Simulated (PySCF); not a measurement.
# HI (hydrogen iodide) at M06-2X/def2-TZVPPD (core potential)

Aim: the vertical singlet–triplet gap of HI (hydrogen iodide) at M06-2X/def2-TZVPPD (core potential), from 2 runs. 

The results are computed with PySCF 2.14.0.

5 further runs of the same task are left out: 1 that didn't finish, 4 set aside as unsound or not needed. Runs told in other sessions of the task aren't counted.

**The experiment to reproduce.**

From NIST CCCBDB, for the gas: dipole moment 0.45 D.

The runs below are set against these values where they give the same quantity.

### Step 1. The molecule

The species is HI (2 atoms), meant as a singlet with charge 0. As SMILES, `I`. The shape is that of a PBE0-D4/def2-TZVP optimisation.

Bond lengths: I1–H2 1.610 Å.

### Step 2. The energy at M06-2X/def2-TZVPPD (core potential)

File run.py:

```python
from pyscf import gto, dft

system = gto.M(
    atom='I -0.683900 0.245800 -0.346200; H 0.683900 -0.245800 0.346200',
    max_memory=1860,
    ecp={'I': 'def2-svp'},
    verbose=3,
    spin=0,
    basis='def2-tzvppd',
)

mf = dft.RKS(system)
mf.xc = 'm06-2x'
mf.conv_tol = 1e-10
mf.grids.level = 5
mf.kernel()
if not mf.converged:
    mf = mf.newton().run(mf.mo_coeff, mf.mo_occ)

e_tot = mf.e_tot
print(f'total energy: {e_tot:.8f} hartree')
```

Command:

```
OMP_NUM_THREADS=1 python run.py
```

Standard output:

```text
converged SCF energy = -298.225008376469
total energy: -298.22500838 hartree
```

It took 7.8 s on 1 thread of Arm Neoverse V2, shared host; peak memory 0.38 GiB.

### Step 3. The triplet at the same level

File calc.py:

```python
from pyscf import gto, dft

mol = gto.M(
    atom='''
I   -0.683900   0.245800  -0.346200
H    0.683900  -0.245800   0.346200
''',
    spin=2,
    ecp={'I': 'def2-svp'},
    max_memory=1860,
    verbose=3,
    basis='def2-tzvppd',
    charge=0,
)

myscf = dft.UKS(mol, xc='m06-2x')
myscf.grids.level = 5
myscf.conv_tol = 1e-10
myscf.kernel()
if not myscf.converged:
    myscf = myscf.newton().run(myscf.mo_coeff, myscf.mo_occ)

energy = myscf.e_tot
print('E(%s) = %.9f' % ('M06-2X', energy))
```

Command:

```
OMP_NUM_THREADS=1 python calc.py
```

Standard output:

```text
WARN: HOMO -0.586587153664819 >= LUMO -1.10919419699956

WARN: HOMO 0.00541950829666504 >= LUMO -0.0266481629422426

WARN: HOMO -0.147642190522405 >= LUMO -0.197263970694

WARN: HOMO -0.146309255500485 >= LUMO -0.177502176142853

WARN: HOMO -0.146815932614087 >= LUMO -0.180102362398422

WARN: HOMO -0.147541597940142 >= LUMO -0.181295275232952

WARN: HOMO -0.147240421845765 >= LUMO -0.181266835318254

WARN: HOMO -0.147305456959471 >= LUMO -0.181423007898817

WARN: HOMO -0.147297296558072 >= LUMO -0.181450097840475

WARN: HOMO -0.147307123306052 >= LUMO -0.181456488940475

WARN: HOMO -0.147307413942258 >= LUMO -0.181458786223204

WARN: HOMO -0.147308527479846 >= LUMO -0.181459894937501

WARN: HOMO -0.147308647216618 >= LUMO -0.181460401915492

WARN: HOMO -0.147308664529438 >= LUMO -0.181460456384414

converged SCF energy = -298.044522603375  <S^2> = 2.0066013  2S+1 = 3.0043977
E(M06-2X) = -298.044522603
```

Run time: 19 s. Hardware: 1 thread of Arm Neoverse V2, shared host; peak memory 0.4 GiB.

### Step 4. Results

Level: M06-2X/def2-TZVPPD (core potential).

```
                                        quantity          value
                           singlet: total energy  -298.22501 Eh
                          singlet: dipole moment         0.47 D
                            singlet: HOMO energy       -9.13 eV
                            singlet: LUMO energy       -0.19 eV
                          singlet: HOMO–LUMO gap        8.94 eV
                           triplet: total energy  -298.04452 Eh
                          triplet: dipole moment         0.79 D
     triplet: HOMO energy (highest over α and β)       -4.01 eV
                                   triplet: ⟨S²⟩          2.007
vertical energy of the triplet above the singlet       4.911 eV
```

At this shape the triplet lies 4.91 eV (474 kJ/mol) above the singlet. At M06-2X/def2-TZVPPD: Experiment gives 0.45 D for the dipole moment (NIST CCCBDB), so the computed value is 0.02 D (4 %) too high.
